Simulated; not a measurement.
# GaSb: the cost of one run

Computed with an electronic-structure code (DFT PBE, scalar-relativistic, plane waves, PAW, unless a step's input says otherwise).

2 further runs of the same task are left out: 2 set aside as unsound or not needed.

### Step 1. Starting point

Symmetry: P6_3mc, No. 186, hexagonal system. The conventional cell has a = 4.380 Å, b = 4.380 Å, c = 7.216 Å, α = 90.00°, β = 90.00°, γ = 120.00°. Ga (site symmetry 3m) is surrounded by 4 Sb at 2.69 to 2.70 Å. Around Sb (site symmetry 3m) lie 4 Ga at 2.69 to 2.70 Å.

Structure file:

```xyz
8
Lattice="4.3798 0.0000 0.0000 -2.1899 3.7930 0.0000 0.0000 0.0000 14.4324" Properties=species:S:1:pos:R:3 pbc="T T T"
Ga    2.1899    1.2643    3.6107
Ga    2.1899    1.2643   10.8269
Ga    0.0000    2.5287    0.0026
Ga    0.0000    2.5287    7.2188
Sb    2.1899    1.2643    6.3109
Sb    2.1899    1.2643   13.5271
Sb    0.0000    2.5287    2.7028
Sb    0.0000    2.5287    9.9190
```

It goes back to an entry of the Materials Project, which need not be the stable form.

It is built from the cell relaxed beforehand with the same method (29.97 Å³/atom).

### Step 2. The undisturbed cell

input.yaml reads:

```yaml
crystal:
  lattice:
    - [4.3798021281, 0.0, 0.0]
    - [-2.189901064, 3.7930199065, 0.0]
    - [0.0, 0.0, 14.4324078434]
  atoms:
    - { symbol: Ga, position: [0.6666666667, 0.3333333333, 0.2501769029] }
    - { symbol: Ga, position: [0.6666666667, 0.3333333333, 0.7501769029] }
    - { symbol: Ga, position: [0.3333333333, 0.6666666667, 0.0001769029] }
    - { symbol: Ga, position: [0.3333333333, 0.6666666667, 0.5001769029] }
    - { symbol: Sb, position: [0.6666666667, 0.3333333333, 0.4372730971] }
    - { symbol: Sb, position: [0.6666666667, 0.3333333333, 0.9372730971] }
    - { symbol: Sb, position: [0.3333333333, 0.6666666667, 0.1872730971] }
    - { symbol: Sb, position: [0.3333333333, 0.6666666667, 0.6872730971] }
basis:
  ecutwfc: 420
kpoints:
  mp_grid: { grid: [12, 12, 4] }
hamiltonian:
  xc: pbe
scf:
  occupations: { method: gaussian, width: 0.15 }
output:
  forces: true
  stress: true
  eigenvalues: true
```

The run is started by

```console
$ dft run input.yaml --threads 2 --pin off --max-ram 5120MiB --backend cpu --events-out ev --progress --plain --runs-dir out
```

What time and memory should one allow on 2 threads of Intel Xeon at 2.70GHz, shared host?

About 52 s, with a peak of 0.95 GiB.
